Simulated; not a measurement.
**CH5GaO2S: reading failed and doubtful runs**

3 inputs were typed for CH5GaO2S. Each is run as it stands; the log then has to tell whether the result can be used.

The runs use an electronic-structure code, Gaussian basis; the settings change from run to run.

## 1. The geometry

The structure was relaxed beforehand with PBE0-D4 in a triple-zeta def2 set.

SMILES `C[O][Ga]([OH])[SH]`, 10 atoms, charge 0, spin multiplicity 1.

Atoms are counted from 1 here; the program's logs count them from 0.

Bond lengths: C1–O2 1.405 Å, C1–H6 1.094 Å, C1–H7 1.097 Å, C1–H8 1.099 Å, O2–Ga3 1.781 Å, Ga3–O4 1.780 Å, Ga3–S5 2.175 Å, O4–H9 0.960 Å, S5–H10 1.345 Å. Angles: O2–C1–H6 108.5°, O2–C1–H7 111.8°, O2–C1–H8 113.0°, H6–C1–H7 107.8°, H6–C1–H8 107.4°, H7–C1–H8 108.1°, C1–O2–Ga3 122.8°, O2–Ga3–O4 121.4°, O2–Ga3–S5 118.6°, O4–Ga3–S5 119.9°, Ga3–O4–H9 113.9°, Ga3–S5–H10 91.5°.

## 2. Input 1

in.yaml reads:

```yaml
crystal:
  periodic: [false, false, false]
  atoms:
    - {symbol: C, position_ang: [-0.634997, -1.483254, -0.336066]}
    - {symbol: O, position_ang: [0.051929, -0.356178, -0.818704]}
    - {symbol: Ga, position_ang: [0.453542, 1.042553, 0.207961]}
    - {symbol: O, position_ang: [-0.032212, 1.107779, 1.918768]}
    - {symbol: S, position_ang: [1.547678, 2.702693, -0.673680]}
    - {symbol: H, position_ang: [-1.025645, -2.043946, -1.190190]}
    - {symbol: H, position_ang: [0.025212, -2.151774, 0.230575]}
    - {symbol: H, position_ang: [-1.489086, -1.224339, 0.304669]}
    - {symbol: H, position_ang: [-0.489855, 0.321402, 2.223907]}
    - {symbol: H, position_ang: [1.593443, 2.085075, -1.867240]}
basis:
  gaussian: {orbitals: def2-mTZVPP}
magnetization: {spin_polarized: true, initial_magnetization: 1}
hamiltonian: {xc: {name: r2SCAN}}
accuracy: high
output: {forces: true}
```

On the command line:

```bash
> dft run in.yaml --threads 4 --pin off --events-out ev --progress --plain --max-ram 10444MiB
```

What it wrote:

```text
Error: a molecule whose nuclei and cores have a total charge of 74 cannot have a net charge of 0 together with 1 unpaired electrons
```

It took 0.05 s on 4 threads of Arm Neoverse V1, shared host.

**Diagnosis.** Refused before any calculation. The number of unpaired electrons doesn't fit the electron count. To mend it, make charge and initial_magnetization agree: an even electron count takes an even number of unpaired electrons.

## 3. Input 2

in.yaml reads:

```yaml
crystal:
  periodic: [false, false, false]
  atoms:
    - {symbol: C, position_ang: [-0.713841, -1.478317, -0.387119]}
    - {symbol: O, position_ang: [0.075681, -0.257932, -0.869753]}
    - {symbol: Ga, position_ang: [0.448505, 1.087471, 0.230088]}
    - {symbol: O, position_ang: [0.055022, 1.117244, 1.888622]}
    - {symbol: S, position_ang: [1.657785, 2.663083, -0.583535]}
    - {symbol: H, position_ang: [-0.977526, -2.143443, -1.215781]}
    - {symbol: H, position_ang: [0.016412, -2.210264, 0.281798]}
    - {symbol: H, position_ang: [-1.389743, -1.220079, 0.376502]}
    - {symbol: H, position_ang: [-0.565384, 0.374934, 2.124141]}
    - {symbol: H, position_ang: [1.560481, 2.025380, -1.923304]}
basis:
  gaussian: {orbitals: def2-mTZVPP}
magnetization: {spin_polarized: true, initial_magnetization: 8}
hamiltonian: {xc: {name: B97}}
output: {forces: true}
```

Launched as before.

What it wrote, cut to the lines that bear on the results:

```text
Functional definition: B97
  name "B97"
  cite "Becke, J. Chem. Phys. 107, 8554 (1997) doi:10.1063/1.475007"
[...]
      + integral(e_c_pw_opposite_spin*poly(b97_u_opposite, cos0, cos1, cos2))
1420 factors; integrals over basis functions are off by at most 1.2e-3 eV
[...]
mean field -68398.90727245 eV, -2513.6134798181 hartree, gradient 3.0e-5 eV, S^2 20.010714; 6 other end points of the search recorded, 0 dependent functions left out
[...]
reference -68398.90732290 eV, -2513.6134816722 hartree; 41, 33 occupied and 114, 122 virtual orbitals, 1420 factors
Total energy: -68398.90732290 eV, -2513.6134816722 hartree
Atom 0 at    -0.713841    -1.478317    -0.387119 Å, force     2.988508    -2.196413    -0.199044 eV/Å
Atom 1 at     0.075681    -0.257932    -0.869753 Å, force    -1.666124    -5.323324    -2.954788 eV/Å
Atom 2 at     0.448505     1.087471     0.230088 Å, force    -0.325917    -0.573221    -1.965058 eV/Å
Atom 3 at     0.055022     1.117244     1.888622 Å, force     0.658009     3.382883     7.211429 eV/Å
Atom 4 at     1.657785     2.663083    -0.583535 Å, force     3.496252     6.197348     1.714790 eV/Å
Atom 5 at    -0.977526    -2.143443    -1.215781 Å, force    -0.464359     0.252357    -0.160643 eV/Å
Atom 6 at     0.016412    -2.210264     0.281798 Å, force    -0.792791     1.916357    -1.305320 eV/Å
Atom 7 at    -1.389743    -1.220079     0.376502 Å, force    -1.442040     0.806031     0.994538 eV/Å
Atom 8 at    -0.565384     0.374934     2.124141 Å, force    -2.560349    -3.011073     1.060440 eV/Å
Atom 9 at     1.560481     2.025380    -1.923304 Å, force     0.108811    -1.450946    -4.396345 eV/Å
Dipole moment:     0.077177    -0.129325    -0.099104 e Å
```

Wall time 21 s (4 threads of Arm Neoverse V1, shared host); peak memory 0.68 GiB.

Diagnosis: It ended without an error, which proves nothing about the input. The spin is set far too high for this molecule. Its coordinates are also moved off the relaxed structure (shortest distance 1.00 Å, against 0.96 Å), and have to be restored too. It asks for 8 unpaired electrons; the ground state has 0. Its energy belongs to an excited spin state, not the ground state. Fix: set initial_magnetization back to that of the ground state.

## 4. Input 3

in.yaml reads:

```yaml
crystal:
  periodic: [false, false, false]
  atoms:
    - {symbol: C, position_ang: [-0.678761, -1.406544, -0.411055]}
    - {symbol: O, position_ang: [-0.019124, -0.338663, -0.719634]}
    - {symbol: Ga, position_ang: [0.404249, 1.028473, 0.134184]}
    - {symbol: O, position_ang: [0.029131, 1.253278, 1.902697]}
    - {symbol: S, position_ang: [1.539813, 2.518681, -0.501616]}
    - {symbol: H, position_ang: [-0.929414, -2.103123, -1.111840]}
    - {symbol: H, position_ang: [0.058037, -2.240103, 0.215832]}
    - {symbol: H, position_ang: [-1.677153, -1.221755, 0.292860]}
    - {symbol: H, position_ang: [-0.457024, 0.307820, 2.198951]}
    - {symbol: H, position_ang: [1.560550, 2.200424, -1.749596]}
basis:
  gaussian: {orbitals: def2-TZVP}
total_charge: -1
magnetization: {spin_polarized: true, initial_magnetization: 1}
hamiltonian: {xc: {name: HF}}
correlation: {method: mp2, frozen_orbitals: {C: 0}}
```

Same command.

What it wrote:

```text
Functional definition: HF
  name "HF"
  cite "Fock, Z. Phys. 61, 126 (1930) doi:10.1007/BF01340294"
  parent pbe
  exchange = exact_x
  correlation = 0
Error: "frozen_orbitals" has no count for O
```

It took 0.05 s on 4 threads of Arm Neoverse V1, shared host.

**Diagnosis.** Refused before any calculation. Frozen orbitals are typed for one element alone, and the program wants a count for each. It also asks for charge -1 and multiplicity 2, another species or state than the molecule above. Its coordinates are also moved off the relaxed structure (shortest distance 1.02 Å, against 0.96 Å), and have to be restored too. To mend it, leave frozen_orbitals out, or give every element a count that its core really has, and set charge and spin to those of the species named.

## 5. Summary

| input | level | ended | cause | time |
| --- | --- | --- | --- | --- |
| 1 | r2SCAN/def2-mTZVPP | refused | the number of unpaired electrons doesn't fit the electron count | 0.05 s |
| 2 | B97/def2-mTZVPP | converged | the spin is set far too high for this molecule | 21 s |
| 3 | MP2/def2-TZVP | refused | frozen orbitals are typed for one element alone, and the program wants a count for each | 0.05 s |

2 refused, 1 converged. A refusal costs next to no computing time. The dangerous case is the input that converges on a wrong geometry, charge, spin, basis or grid: often only a look at the input shows it.
